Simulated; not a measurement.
# SiH2Br (doublet): correlated methods under varied settings at distance Br1–H2 along a hydrogen transfer = 1.536 Å

What do other methods and options give for SiH2Br (doublet) at this geometry, and how long do they take?

Program: an electronic-structure code, Gaussian basis. Level of theory: the settings change from run to run. These are calculated values, not measurements.

10 further runs of the same task are left out: 8 that didn't finish, 2 set aside as unsound or not needed.

**1. The geometry**

The geometry derives from fragments relaxed apart (PBE0/def2-TZVP) and kept rigid, so it is no stationary point. A hydrogen atom is moved between rigid fragments. No spin-orbit coupling is included. The filled d shell of Br may be among the frozen orbitals whatever the setting's name suggests; the logs give the count.

4 atoms, charge 0, spin multiplicity 2.

Atoms are counted from 1 here; the program's logs count them from 0.

Bond lengths: Br1–H2 1.536 Å, Si3–H4 1.532 Å.

**2. BCCD on UHF/STO-3G**

The input, in.yaml:

```yaml
crystal:
  periodic: [false, false, false]
  atoms:
    - {symbol: Br, position_ang: [-2.318109, 0.369878, 0.000000]}
    - {symbol: H, position_ang: [-0.782109, 0.369878, 0.000000]}
    - {symbol: Si, position_ang: [1.351891, 0.369878, 0.000000]}
    - {symbol: H, position_ang: [1.748326, -1.109635, 0.000000]}
basis:
  gaussian: {orbitals: STO-3G}
magnetization: {spin_polarized: true, initial_magnetization: 1}
correlation: {method: bccd, electrons: valence, diis_vectors: 4}
```

Run with:

```bash
$ dft run in.yaml --threads 1 --pin off --events-out ev --progress --plain --max-ram 2393MiB
```

The log of the run, shortened:

```text
Functional definition: HF
  name "HF"
  cite "Fock, Z. Phys. 61, 126 (1930) doi:10.1007/BF01340294"
  parent pbe
[...]
290 factors; integrals over basis functions are off by at most 2.4e-5 eV
[...]
mean field -77043.28374640 eV, -2831.2884558670 hartree, gradient 1.8e-6 eV, S^2 0.759594; 14 other end points of the search recorded, 0 dependent functions left out
determinant -77043.28374640 eV, -2831.2884558670 hartree, with singles and doubles -77044.83144412 eV, -2831.3453327092 hartree
determinant -77042.93407458 eV, -2831.2756056645 hartree, with singles and doubles -77044.55861504 eV, -2831.3353064254 hartree
determinant -77039.81025520 eV, -2831.1608074198 hartree, with singles and doubles -77042.19898753 eV, -2831.2485917136 hartree
determinant -77039.79229647 eV, -2831.1601474487 hartree, with singles and doubles -77041.45907120 eV, -2831.2214002902 hartree
determinant -77037.55426783 eV, -2831.0779014128 hartree, with singles and doubles -77039.49469255 eV, -2831.1492107061 hartree
determinant -77043.28374640 eV, -2831.2884558670 hartree, with singles and doubles -77044.83155651 eV, -2831.3453368393 hartree
determinant -77042.93407458 eV, -2831.2756056645 hartree, with singles and doubles -77044.55983755 eV, -2831.3353513517 hartree
14 core orbitals not correlated: weight in the atoms' cores, before any rotation towards them, 1.000 or more for the frozen orbitals, at most 0.000 for the correlated occupied ones
reference -77043.28374640 eV, -2831.2884558670 hartree; 12, 11 occupied and 3, 4 virtual orbitals, 290 factors
second order -0.97896614 eV of doubles, -0.00000000 eV of singles
cycle   1  -1.54868337 eV  change   -8.7e-4 eV  update   2.3e-3
[...]
cycle   6  -1.54765142 eV  change   -1.9e-5 eV  update   1.4e-5
Total energy: -77044.83139783 eV, -2831.3453310078 hartree
```

Wall time 2.3 s (1 thread of Arm Neoverse V1, shared host).

From the report: ⟨S²⟩ of the determinant 0.760 (pure doublet: 0.75); correlation -1.5477 eV; largest double amplitude 0.08.

**3. FCI/STO-3G**

Changes to in.yaml since step 2:

```diff
@@ -9,3 +9,5 @@
   gaussian: {orbitals: STO-3G}
-magnetization: {spin_polarized: true, initial_magnetization: 1}
-correlation: {method: bccd, electrons: valence, diis_vectors: 4}
+magnetization: {spin_polarized: false, initial_magnetization: 1}
+correlation: {method: fci, electrons: outside_noble_gas}
+scf: {lower_state_search: light}
+output: {forces: true}
```

The command is unchanged.

The log of the run, shortened:

```text
Functional definition: HF
  name "HF"
  cite "Fock, Z. Phys. 61, 126 (1930) doi:10.1007/BF01340294"
  parent pbe
[...]
373 factors; integrals over basis functions are off by at most 6.8e-8 eV
[...]
mean field -77043.24097765 eV, -2831.2868841442 hartree, gradient 2.2e-6 eV, S^2 0.750000; 6 other end points of the search recorded, 0 dependent functions left out
[...]
determinant -77043.24097765 eV, -2831.2868841442 hartree, with singles and doubles -77044.83040447 eV, -2831.3452945027 hartree
determinant -77042.89917774 eV, -2831.2743232292 hartree, with singles and doubles -77044.55917146 eV, -2831.3353268734 hartree
determinant -77043.24097765 eV, -2831.2868841442 hartree, with singles and doubles -77044.83049405 eV, -2831.3452977944 hartree
determinant -77042.89917774 eV, -2831.2743232292 hartree, with singles and doubles -77044.55908414 eV, -2831.3353236642 hartree
19 core orbitals not correlated: weight in the atoms' cores, before any rotation towards them, 0.999 or more for the frozen orbitals, at most 0.000 for the correlated occupied ones
reference -77043.24097765 eV, -2831.2868841442 hartree; 7, 6 occupied and 3, 4 virtual orbitals, 373 factors
state -77044.83691029 eV, -2831.3455335872 hartree
[...]
Total energy: -77044.83691029 eV, -2831.3455335872 hartree
Atom 0 at    -2.318109     0.369878     0.000000 Å, force     0.894071    -0.019965    -0.000000 eV/Å
Atom 1 at    -0.782109     0.369878     0.000000 Å, force    -0.695723    -0.021208     0.000000 eV/Å
Atom 2 at     1.351891     0.369878     0.000000 Å, force     0.044245    -0.565200    -0.000000 eV/Å
Atom 3 at     1.748326    -1.109635     0.000000 Å, force    -0.242592     0.606373    -0.000000 eV/Å
Dipole moment:     0.612717     0.022455    -0.000000 e Å
```

Run time: 1.8 s. Hardware: 1 thread of Arm Neoverse V1, shared host.

From the report: 12,544 determinants, symmetry A'.

**4. CASSCF(19,10)/cc-pVDZ**

Changes to in.yaml since step 3:

```diff
@@ -8,6 +8,4 @@
 basis:
-  gaussian: {orbitals: STO-3G}
+  gaussian: {orbitals: cc-pVDZ}
 magnetization: {spin_polarized: false, initial_magnetization: 1}
-correlation: {method: fci, electrons: outside_noble_gas}
-scf: {lower_state_search: light}
-output: {forces: true}
+correlation: {active_space: {window: {electrons: 19, orbitals: 10}}}
```

Launched as before.

The log of the run:

```text
Functional definition: HF
  name "HF"
  cite "Fock, Z. Phys. 61, 126 (1930) doi:10.1007/BF01340294"
  parent pbe
  exchange = exact_x
  correlation = 0
588 factors; integrals over basis functions are off by at most 1.6e-3 eV
mean field evaluation 1: about -77888.4299 eV, gradient 1.2e1 eV
mean field evaluation 2: about -77888.4308 eV, gradient 1.2e1 eV
mean field evaluation 4: about -77889.3955 eV, gradient 1.4e0 eV
mean field evaluation 8: about -77889.4166 eV, gradient 9.9e-4 eV
mean field evaluation 16: about -77889.1244 eV, gradient 2.7e0 eV
mean field evaluation 32: about -77889.2512 eV, gradient 2.7e-1 eV
mean field evaluation 64: about -77889.2370 eV, gradient 1.1e-2 eV
mean field -77889.41661543 eV, -2862.3832652741 hartree, gradient 2.8e-6 eV, S^2 0.750000; 7 other end points of the search recorded, 0 dependent functions left out
reference -77889.41661543 eV, -2862.3832652741 hartree; 26, 25 occupied and 29, 30 virtual orbitals, 588 factors
state -77889.41661543 eV, -2862.3832652741 hartree
Total energy: -77889.41661543 eV, -2862.3832652741 hartree
```

Run time: 6 s. Hardware: 1 thread of Arm Neoverse V1, shared host.

From the report: 10 determinants; active occupations 2.00, 2.00, 2.00, 2.00, 2.00, 2.00, 2.00, 2.00, 2.00, 1.00. With so small a space the active step adds no correlation: the energy is the mean field's.

**5. CISD/cc-pVDZ**

Changes to in.yaml since step 4:

```diff
@@ -10,2 +10,2 @@
 magnetization: {spin_polarized: false, initial_magnetization: 1}
-correlation: {active_space: {window: {electrons: 19, orbitals: 10}}}
+correlation: {active_space: {ras: {orbitals: [11, 1, 29], electrons: 23, max_holes: 2, max_particles: 2}, fixed_orbitals: true}}
```

Same command.

The log of the run:

```text
Functional definition: HF
  name "HF"
  cite "Fock, Z. Phys. 61, 126 (1930) doi:10.1007/BF01340294"
  parent pbe
  exchange = exact_x
  correlation = 0
588 factors; integrals over basis functions are off by at most 1.6e-3 eV
mean field evaluation 1: about -77888.4299 eV, gradient 1.2e1 eV
mean field evaluation 2: about -77888.4308 eV, gradient 1.2e1 eV
mean field evaluation 4: about -77889.3955 eV, gradient 1.4e0 eV
mean field evaluation 8: about -77889.4166 eV, gradient 9.9e-4 eV
mean field evaluation 16: about -77889.1244 eV, gradient 2.7e0 eV
mean field evaluation 32: about -77889.2512 eV, gradient 2.7e-1 eV
mean field evaluation 64: about -77889.2370 eV, gradient 1.1e-2 eV
mean field -77889.41661543 eV, -2862.3832652741 hartree, gradient 2.8e-6 eV, S^2 0.750000; 7 other end points of the search recorded, 0 dependent functions left out
reference -77889.41661543 eV, -2862.3832652741 hartree; 26, 25 occupied and 29, 30 virtual orbitals, 588 factors
state -77895.64733557 eV, -2862.6122400161 hartree
Total energy: -77895.64733557 eV, -2862.6122400161 hartree
```

Run time: 21 s. Hardware: 1 thread of Arm Neoverse V1, shared host.

From the report: 134,328 determinants.

**6. All runs side by side**

Where basis and cores are those of an earlier UCCSDT(Q)/cc-pVDZ run (-77896.1266 eV), and the state is the same kind, the miss against it is given.

```csv
level,correlated,functions,energy (eV),from UCCSDT(Q) (meV),time
BCCD on UHF/STO-3G,valence,29,-77044.8314,,2.3 s
FCI/STO-3G,outside noble gas,29,-77044.8369,,1.8 s
"CASSCF(19,10)/cc-pVDZ",,55,-77889.4166,6709.9,6 s
CISD/cc-pVDZ,valence,55,-77895.6473,,21 s
```

**7. Summary of results**

| quantity | value |
| --- | --- |
| runs | 4 |
| quickest | FCI/STO-3G, 1.8 s |
| slowest | CISD/cc-pVDZ, 21 s |

**Reading.** Total energies in different bases, with other cores or another treatment of relativity can't be set against each other. CISD/cc-pVDZ took 12 times as long as FCI/STO-3G; the jobs differ in more than the method. Hartree-Fock, CASSCF and CASCI lack dynamic correlation by design.
